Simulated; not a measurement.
# C₆H₁₈ClN₃Sn: a spread of methods and bases

Aim: run C₆H₁₈ClN₃Sn under a spread of inputs, and see what each costs and gives.

Method: the settings change from run to run; program: unnamed code, Gaussian basis.

**1. The relaxed structure**

The geometry comes from an earlier relaxation with PBE0-D4 in a triple-zeta def2 set; it is a stationary point, not always the lowest conformer. Sn takes a core potential in def2 sets; no spin-orbit term is included.

SMILES `C[N](C)[Sn]([Cl])([N](C)C)[N](C)C`, 29 atoms, charge 0, spin multiplicity 1.

Atoms are counted from 1 here; the program's logs count them from 0.

Bond lengths: C1–N2 1.442 Å, C1–H12 1.093 Å, C1–H13 1.102 Å, C1–H14 1.099 Å, N2–C3 1.442 Å, N2–Sn4 1.997 Å, C3–H15 1.101 Å, C3–H16 1.092 Å, C3–H17 1.098 Å, Sn4–Cl5 2.340 Å, Sn4–N6 2.007 Å, Sn4–N9 2.007 Å, N6–C7 1.444 Å, N6–C8 1.443 Å, C7–H18 1.101 Å, C7–H19 1.093 Å, C7–H20 1.098 Å, C8–H21 1.093 Å and more. Angles: N2–C1–H12 110.7°, N2–C1–H13 113.0°, N2–C1–H14 110.2°, H12–C1–H13 108.0°, H12–C1–H14 107.6°, H13–C1–H14 107.1°, C1–N2–C3 113.8°, C1–N2–Sn4 119.5°, C3–N2–Sn4 120.1°, N2–C3–H15 113.0°, N2–C3–H16 110.8°, N2–C3–H17 110.0°, H15–C3–H16 108.1°, H15–C3–H17 107.4°, H16–C3–H17 107.4°, N2–Sn4–Cl5 106.4°, N2–Sn4–N6 104.9°, N2–Sn4–N9 115.3° and more.

**2. BLYP/STO-3G**

Input file in.yaml:

```yaml
crystal:
  periodic: [false, false, false]
  atoms:
    - {symbol: C, position_ang: [-1.785322, 1.055309, 1.668372]}
    - {symbol: N, position_ang: [-0.420303, 0.630549, 1.860572]}
    - {symbol: C, position_ang: [-0.159303, 0.087077, 3.170236]}
    - {symbol: Sn, position_ang: [0.650277, 0.018705, 0.289212]}
    - {symbol: Cl, position_ang: [2.888941, 0.035695, 0.969673]}
    - {symbol: N, position_ang: [0.243327, 1.345750, -1.160671]}
    - {symbol: C, position_ang: [0.466181, 2.748607, -0.899629]}
    - {symbol: C, position_ang: [0.506277, 0.971940, -2.529510]}
    - {symbol: N, position_ang: [0.315408, -1.872790, -0.292844]}
    - {symbol: C, position_ang: [-1.043823, -2.255618, -0.585302]}
    - {symbol: C, position_ang: [1.300670, -2.612798, -1.039899]}
    - {symbol: H, position_ang: [-1.931615, 1.440249, 0.656366]}
    - {symbol: H, position_ang: [-2.515493, 0.246119, 1.833162]}
    - {symbol: H, position_ang: [-2.034131, 1.862551, 2.370849]}
    - {symbol: H, position_ang: [-0.765312, -0.804744, 3.395039]}
    - {symbol: H, position_ang: [0.893625, -0.183737, 3.274246]}
    - {symbol: H, position_ang: [-0.382151, 0.837836, 3.940131]}
    - {symbol: H, position_ang: [1.495632, 3.069864, -1.121001]}
    - {symbol: H, position_ang: [0.258934, 2.982574, 0.147352]}
    - {symbol: H, position_ang: [-0.208255, 3.357499, -1.516521]}
    - {symbol: H, position_ang: [0.331311, -0.096700, -2.677701]}
    - {symbol: H, position_ang: [-0.171302, 1.512162, -3.204048]}
    - {symbol: H, position_ang: [1.535594, 1.195315, -2.851167]}
    - {symbol: H, position_ang: [-1.192750, -3.320976, -0.363005]}
    - {symbol: H, position_ang: [-1.326666, -2.099526, -1.639276]}
    - {symbol: H, position_ang: [-1.749184, -1.695295, 0.035017]}
    - {symbol: H, position_ang: [2.309153, -2.295435, -0.767407]}
    - {symbol: H, position_ang: [1.219704, -3.683859, -0.810340]}
    - {symbol: H, position_ang: [1.190981, -2.504726, -2.131610]}
basis:
  gaussian: {orbitals: STO-3G}
hamiltonian: {xc: {name: BLYP}}
output: {forces: true}
```

Command:

```
> dft run in.yaml --threads 11 --pin off --events-out ev --progress --plain --max-ram 110592MiB --backend cpu
```

What it wrote (excerpt; [...] marks lines left out):

```text
Functional definition: BLYP
  name "BLYP"
  cite "Becke, Phys. Rev. A 38, 3098 (1988) doi:10.1103/PhysRevA.38.3098"
  cite "Lee, Yang & Parr, Phys. Rev. B 37, 785 (1988) doi:10.1103/PhysRevB.37.785"
[...]
1368 factors; integrals over basis functions are off by at most 4.4e-5 eV
[...]
mean field -185550.74962123 eV, -6818.8642777650 hartree, gradient 2.1e-5 eV, S^2 0.000000; 0 other end points of the search recorded, 0 dependent functions left out
[...]
reference -185550.75004524 eV, -6818.8642933471 hartree; 71, 71 occupied and 28, 28 virtual orbitals, 1368 factors
Total energy: -185550.75004524 eV, -6818.8642933471 hartree
Atom 0 at    -1.785322     1.055309     1.668372 Å, force    -1.252854     0.497277     0.122284 eV/Å
Atom 1 at    -0.420303     0.630549     1.860572 Å, force     2.377826    -0.257458    -2.768769 eV/Å
Atom 2 at    -0.159303     0.087077     3.170236 Å, force     0.043090    -0.291639     1.320119 eV/Å
Atom 3 at     0.650277     0.018705     0.289212 Å, force    -0.836374     0.012100    -0.114981 eV/Å
Atom 4 at     2.888941     0.035695     0.969673 Å, force     0.419865    -0.044515     0.157463 eV/Å
Atom 5 at     0.243327     1.345750    -1.160671 Å, force    -0.523933    -2.482741     2.692046 eV/Å
Atom 6 at     0.466181     2.748607    -0.899629 Å, force     0.090648     1.440950    -0.007035 eV/Å
[...]
Atom 13 at    -2.034131     1.862551     2.370849 Å, force    -0.361397     0.560752     0.489127 eV/Å
Atom 14 at    -0.765312    -0.804744     3.395039 Å, force    -0.405080    -0.673620     0.329689 eV/Å
Atom 15 at     0.893625    -0.183737     3.274246 Å, force     0.773196    -0.216300     0.082124 eV/Å
Atom 16 at    -0.382151     0.837836     3.940131 Å, force    -0.184158     0.415216     0.681663 eV/Å
Atom 17 at     1.495632     3.069864    -1.121001 Å, force     0.733689     0.399963    -0.150414 eV/Å
Atom 18 at     0.258934     2.982574     0.147352 Å, force    -0.139661     0.188451     0.741741 eV/Å
Atom 19 at    -0.208255     3.357499    -1.516521 Å, force    -0.378944     0.573468    -0.426466 eV/Å
Atom 20 at     0.331311    -0.096700    -2.677701 Å, force    -0.100393    -0.727055    -0.127674 eV/Å
Atom 21 at    -0.171302     1.512162    -3.204048 Å, force    -0.378235     0.380423    -0.621748 eV/Å
Atom 22 at     1.535594     1.195315    -2.851167 Å, force     0.733656     0.132291    -0.394797 eV/Å
Atom 23 at    -1.192750    -3.320976    -0.363005 Å, force    -0.244538    -0.790974     0.040203 eV/Å
Atom 24 at    -1.326666    -2.099526    -1.639276 Å, force    -0.345963     0.035724    -0.764150 eV/Å
Atom 25 at    -1.749184    -1.695295     0.035017 Å, force    -0.500359     0.380422     0.401336 eV/Å
Atom 26 at     2.309153    -2.295435    -0.767407 Å, force     0.762719     0.248152     0.193243 eV/Å
Atom 27 at     1.219704    -3.683859    -0.810340 Å, force     0.023731    -0.818596     0.016121 eV/Å
Atom 28 at     1.190981    -2.504726    -2.131610 Å, force     0.035966    -0.027722    -0.824219 eV/Å
Dipole moment:    -0.519511    -0.011255    -0.274262 e Å
```

Wall time 1.5 s (11 threads of AMD EPYC 7R13, shared host).

Largest force 3.699 eV/Å, dipole 2.82 D.

**3. RPBE/def2-TZVP**

Set apart from the defaults: atoms shaken by 0.03 Å, D3(BJ) dispersion.

Input file in.yaml:

```yaml
crystal:
  periodic: [false, false, false]
  atoms:
    - {symbol: C, position_ang: [-1.750697, 1.054400, 1.683760]}
    - {symbol: N, position_ang: [-0.448057, 0.606268, 1.863487]}
    - {symbol: C, position_ang: [-0.163890, 0.116910, 3.156375]}
    - {symbol: Sn, position_ang: [0.611713, -0.063223, 0.297597]}
    - {symbol: Cl, position_ang: [2.933466, 0.082572, 0.945834]}
    - {symbol: N, position_ang: [0.264479, 1.305246, -1.156122]}
    - {symbol: C, position_ang: [0.454347, 2.737593, -0.913284]}
    - {symbol: C, position_ang: [0.500409, 0.943846, -2.481044]}
    - {symbol: N, position_ang: [0.254905, -1.844757, -0.272758]}
    - {symbol: C, position_ang: [-1.084726, -2.258238, -0.599248]}
    - {symbol: C, position_ang: [1.331481, -2.624017, -1.014075]}
    - {symbol: H, position_ang: [-1.942851, 1.511156, 0.664007]}
    - {symbol: H, position_ang: [-2.498299, 0.191322, 1.836973]}
    - {symbol: H, position_ang: [-2.010653, 1.827989, 2.343264]}
    - {symbol: H, position_ang: [-0.752894, -0.852960, 3.384213]}
    - {symbol: H, position_ang: [0.955773, -0.203349, 3.296974]}
    - {symbol: H, position_ang: [-0.382212, 0.845214, 3.952707]}
    - {symbol: H, position_ang: [1.535640, 3.035041, -1.107352]}
    - {symbol: H, position_ang: [0.261663, 3.016345, 0.148374]}
    - {symbol: H, position_ang: [-0.158207, 3.354105, -1.511069]}
    - {symbol: H, position_ang: [0.404066, -0.087002, -2.746315]}
    - {symbol: H, position_ang: [-0.128106, 1.530110, -3.206563]}
    - {symbol: H, position_ang: [1.509798, 1.201419, -2.855040]}
    - {symbol: H, position_ang: [-1.161226, -3.282315, -0.385384]}
    - {symbol: H, position_ang: [-1.298037, -2.092236, -1.605845]}
    - {symbol: H, position_ang: [-1.703497, -1.668235, 0.028897]}
    - {symbol: H, position_ang: [2.296723, -2.287226, -0.784584]}
    - {symbol: H, position_ang: [1.198521, -3.679474, -0.830996]}
    - {symbol: H, position_ang: [1.177941, -2.540041, -2.152601]}
basis:
  gaussian: {orbitals: def2-TZVP}
hamiltonian: {xc: {name: RPBE}, dispersion: d3bj}
```

Command:

```
> dft run in.yaml --threads 11 --pin off --events-out ev --progress --plain --max-ram 110592MiB --backend cuda --devices 0, --max-vram 75GiB
```

What it wrote:

```text
Functional definition: RPBE
  name "RPBE"
  cite "Hammer, Hansen & Nørskov, Phys. Rev. B 59, 7413 (1999) doi:10.1103/PhysRevB.59.7413"
  cite "Perdew, Burke & Ernzerhof, Phys. Rev. Lett. 77, 3865 (1996) doi:10.1103/PhysRevLett.77.3865"
  parameter kappa = 0.804
  parameter beta = 0.06672455060314922
  exchange = rpbe_x(kappa = kappa, mu = beta*pi^2/3)
  correlation = pbe_c(beta = beta)
2981 factors; their error is unknown
mean field evaluation 1: about -29304.4630 eV, gradient 1.3e2 eV
mean field evaluation 2: about -29132.1746 eV, gradient 2.8e2 eV
mean field evaluation 4: about -29343.0358 eV, gradient 2.7e1 eV
mean field evaluation 8: about -29344.5598 eV, gradient 4.7e-1 eV
mean field evaluation 16: about -29344.4674 eV, gradient 5.4e-2 eV
mean field -29344.46742360 eV, -1078.3892874229 hartree, gradient 8.0e-5 eV, S^2 0.000000; 0 other end points of the search recorded, 0 dependent functions left out
reference -29344.46749508 eV, -1078.3892900497 hartree; 57, 57 occupied and 417, 417 virtual orbitals, 2981 factors
Total energy: -29348.48075052 eV, -1078.5367744670 hartree
```

It took 2.1 s on 1 × H100 with 11 threads of AMD EPYC 7R13, shared host.

**4. SPW92/def2-TZVPP**

This run has atoms shaken by 0.08 Å, density fitting with def2-universal-jkfit.

Input file in.yaml:

```yaml
crystal:
  periodic: [false, false, false]
  atoms:
    - {symbol: C, position_ang: [-1.773537, 0.969660, 1.654698]}
    - {symbol: N, position_ang: [-0.449440, 0.607568, 1.729012]}
    - {symbol: C, position_ang: [-0.122085, 0.085994, 3.343028]}
    - {symbol: Sn, position_ang: [0.725746, 0.224595, 0.277269]}
    - {symbol: Cl, position_ang: [2.876774, 0.033306, 1.121527]}
    - {symbol: N, position_ang: [0.189844, 1.396928, -1.191565]}
    - {symbol: C, position_ang: [0.433013, 2.734239, -0.818914]}
    - {symbol: C, position_ang: [0.622355, 0.903190, -2.656837]}
    - {symbol: N, position_ang: [0.285250, -1.755926, -0.463761]}
    - {symbol: C, position_ang: [-1.057894, -2.248313, -0.505187]}
    - {symbol: C, position_ang: [1.208671, -2.572495, -1.080988]}
    - {symbol: H, position_ang: [-1.981877, 1.317389, 0.702816]}
    - {symbol: H, position_ang: [-2.597806, 0.237647, 1.825178]}
    - {symbol: H, position_ang: [-1.990572, 1.872810, 2.360391]}
    - {symbol: H, position_ang: [-0.787585, -0.768632, 3.474542]}
    - {symbol: H, position_ang: [0.908625, -0.061897, 3.255157]}
    - {symbol: H, position_ang: [-0.361898, 0.860584, 3.933955]}
    - {symbol: H, position_ang: [1.588390, 3.049777, -1.279318]}
    - {symbol: H, position_ang: [0.287903, 2.860146, 0.046346]}
    - {symbol: H, position_ang: [-0.416067, 3.317468, -1.534992]}
    - {symbol: H, position_ang: [0.326492, -0.131301, -2.724947]}
    - {symbol: H, position_ang: [-0.211977, 1.457585, -3.150184]}
    - {symbol: H, position_ang: [1.491299, 1.236421, -2.747495]}
    - {symbol: H, position_ang: [-1.088066, -3.358006, -0.344137]}
    - {symbol: H, position_ang: [-1.336082, -2.181892, -1.649214]}
    - {symbol: H, position_ang: [-1.758904, -1.625385, 0.093723]}
    - {symbol: H, position_ang: [2.357327, -2.266162, -0.870334]}
    - {symbol: H, position_ang: [1.139763, -3.544425, -0.860228]}
    - {symbol: H, position_ang: [1.181796, -2.452719, -1.959355]}
basis:
  gaussian: {orbitals: def2-TZVPP, fitting: {mean_field: def2-universal-jkfit}}
hamiltonian: {xc: {name: SPW92}}
output: {forces: true}
```

Launched as before.

What it wrote (excerpt; [...] marks lines left out):

```text
Functional definition: SPW92
  name "SPW92"
  cite "Dirac, Proc. Camb. Phil. Soc. 26, 376 (1930) doi:10.1017/S0305004100016108"
  cite "Slater, Phys. Rev. 81, 385 (1951) doi:10.1103/PhysRev.81.385"
  cite "Perdew & Wang, Phys. Rev. B 45, 13244 (1992) doi:10.1103/PhysRevB.45.13244"
[...]
1351 factors; integrals over basis functions are off by at most 1.4e0 eV
[...]
mean field -29190.95358377 eV, -1072.7477578645 hartree, gradient 5.3e-5 eV, S^2 0.000000; 0 other end points of the search recorded, 0 dependent functions left out
[...]
reference -29190.95364942 eV, -1072.7477602771 hartree; 57, 57 occupied and 566, 566 virtual orbitals, 1351 factors
Total energy: -29190.95364942 eV, -1072.7477602771 hartree
Atom 0 at    -1.773537     0.969660     1.654698 Å, force    -1.424599     1.526989     2.212341 eV/Å
[...]
Atom 19 at    -0.416067     3.317468    -1.534992 Å, force     2.141667    -0.404800     1.858365 eV/Å
Atom 20 at     0.326492    -0.131301    -2.724947 Å, force     0.560197    -0.786954     0.059086 eV/Å
Atom 21 at    -0.211977     1.457585    -3.150184 Å, force     0.912346    -0.034467    -0.754718 eV/Å
Atom 22 at     1.491299     1.236421    -2.747495 Å, force     7.976247     2.524421    -1.655304 eV/Å
Atom 23 at    -1.088066    -3.358006    -0.344137 Å, force    -0.165618     0.442231     0.606485 eV/Å
Atom 24 at    -1.336082    -2.181892    -1.649214 Å, force    -0.525203    -0.079544     1.374971 eV/Å
Atom 25 at    -1.758904    -1.625385     0.093723 Å, force     0.151518    -0.504930    -0.123345 eV/Å
Atom 26 at     2.357327    -2.266162    -0.870334 Å, force    -2.074642    -0.480131     0.152198 eV/Å
Atom 27 at     1.139763    -3.544425    -0.860228 Å, force    -0.450866    -4.368097     1.269034 eV/Å
Atom 28 at     1.181796    -2.452719    -1.959355 Å, force    -0.519881     1.236610   -13.256346 eV/Å
Dipole moment:    -0.292077     0.231672    -0.126861 e Å
```

Run time: 2.2 s. Hardware: 1 × H100 with 11 threads of AMD EPYC 7R13, shared host.

Largest force 17.553 eV/Å, dipole 1.89 D.

**5. wB97X-V/def2-TZVPD**

Options: the search for lower states set to full.

Input file in.yaml:

```yaml
crystal:
  periodic: [false, false, false]
  atoms:
    - {symbol: C, position_ang: [-1.785322, 1.055309, 1.668372]}
    - {symbol: N, position_ang: [-0.420303, 0.630549, 1.860572]}
    - {symbol: C, position_ang: [-0.159303, 0.087077, 3.170236]}
    - {symbol: Sn, position_ang: [0.650277, 0.018705, 0.289212]}
    - {symbol: Cl, position_ang: [2.888941, 0.035695, 0.969673]}
    - {symbol: N, position_ang: [0.243327, 1.345750, -1.160671]}
    - {symbol: C, position_ang: [0.466181, 2.748607, -0.899629]}
    - {symbol: C, position_ang: [0.506277, 0.971940, -2.529510]}
    - {symbol: N, position_ang: [0.315408, -1.872790, -0.292844]}
    - {symbol: C, position_ang: [-1.043823, -2.255618, -0.585302]}
    - {symbol: C, position_ang: [1.300670, -2.612798, -1.039899]}
    - {symbol: H, position_ang: [-1.931615, 1.440249, 0.656366]}
    - {symbol: H, position_ang: [-2.515493, 0.246119, 1.833162]}
    - {symbol: H, position_ang: [-2.034131, 1.862551, 2.370849]}
    - {symbol: H, position_ang: [-0.765312, -0.804744, 3.395039]}
    - {symbol: H, position_ang: [0.893625, -0.183737, 3.274246]}
    - {symbol: H, position_ang: [-0.382151, 0.837836, 3.940131]}
    - {symbol: H, position_ang: [1.495632, 3.069864, -1.121001]}
    - {symbol: H, position_ang: [0.258934, 2.982574, 0.147352]}
    - {symbol: H, position_ang: [-0.208255, 3.357499, -1.516521]}
    - {symbol: H, position_ang: [0.331311, -0.096700, -2.677701]}
    - {symbol: H, position_ang: [-0.171302, 1.512162, -3.204048]}
    - {symbol: H, position_ang: [1.535594, 1.195315, -2.851167]}
    - {symbol: H, position_ang: [-1.192750, -3.320976, -0.363005]}
    - {symbol: H, position_ang: [-1.326666, -2.099526, -1.639276]}
    - {symbol: H, position_ang: [-1.749184, -1.695295, 0.035017]}
    - {symbol: H, position_ang: [2.309153, -2.295435, -0.767407]}
    - {symbol: H, position_ang: [1.219704, -3.683859, -0.810340]}
    - {symbol: H, position_ang: [1.190981, -2.504726, -2.131610]}
basis:
  gaussian: {orbitals: def2-TZVPD}
hamiltonian: {xc: {name: wB97X-V}}
scf: {lower_state_search: full}
output: {forces: true}
```

Launched as before.

What it wrote (excerpt; [...] marks lines left out):

```text
Functional definition: wB97X-V
  name "wB97X-V"
  cite "Mardirossian & Head-Gordon, Phys. Chem. Chem. Phys. 16, 9904 (2014) doi:10.1039/C3CP54374A"
  cite "Becke, J. Chem. Phys. 107, 8554 (1997) doi:10.1063/1.475007"
  cite "Vydrov & Van Voorhis, J. Chem. Phys. 133, 244103 (2010) doi:10.1063/1.3521275"
[...]
      + integral(e_c_pw_opposite_spin*poly(b97_u_opposite, cos0, cos1)) + vv10(b, c)
3252 factors; their error is unknown
1154 factors; integrals over basis functions are off by at most 3.4e-5 eV
[...]
mean field -29340.04199027 eV, -1078.2266557475 hartree, gradient 6.5e-5 eV, S^2 0.000000; 0 other end points of the search recorded, 0 dependent functions left out
[...]
reference -29340.04198611 eV, -1078.2266555948 hartree; 57, 57 occupied and 540, 540 virtual orbitals, 3252 factors
Total energy: -29340.04198611 eV, -1078.2266555948 hartree
[...]
Atom 19 at    -0.208255     3.357499    -1.516521 Å, force    -0.023898     0.026371    -0.019711 eV/Å
Atom 20 at     0.331311    -0.096700    -2.677701 Å, force    -0.012238    -0.073129    -0.013672 eV/Å
Atom 21 at    -0.171302     1.512162    -3.204048 Å, force    -0.021286     0.015637    -0.030545 eV/Å
Atom 22 at     1.535594     1.195315    -2.851167 Å, force     0.050315     0.013651     0.005869 eV/Å
Atom 23 at    -1.192750    -3.320976    -0.363005 Å, force    -0.008545    -0.034469     0.006618 eV/Å
Atom 24 at    -1.326666    -2.099526    -1.639276 Å, force     0.010190     0.017526    -0.047140 eV/Å
Atom 25 at    -1.749184    -1.695295     0.035017 Å, force    -0.046553     0.040884     0.043061 eV/Å
Atom 26 at     2.309153    -2.295435    -0.767407 Å, force     0.056349     0.010910     0.009986 eV/Å
Atom 27 at     1.219704    -3.683859    -0.810340 Å, force     0.000179    -0.037444     0.004737 eV/Å
Atom 28 at     1.190981    -2.504726    -2.131610 Å, force    -0.021901     0.019436    -0.040076 eV/Å
Dipole moment:    -0.454249    -0.025553    -0.235761 e Å
```

Wall time 5 s (1 × H100 with 11 threads of AMD EPYC 7R13, shared host).

Largest force 0.454 eV/Å, dipole 2.46 D.

(Part 1 of 2 ends here.)
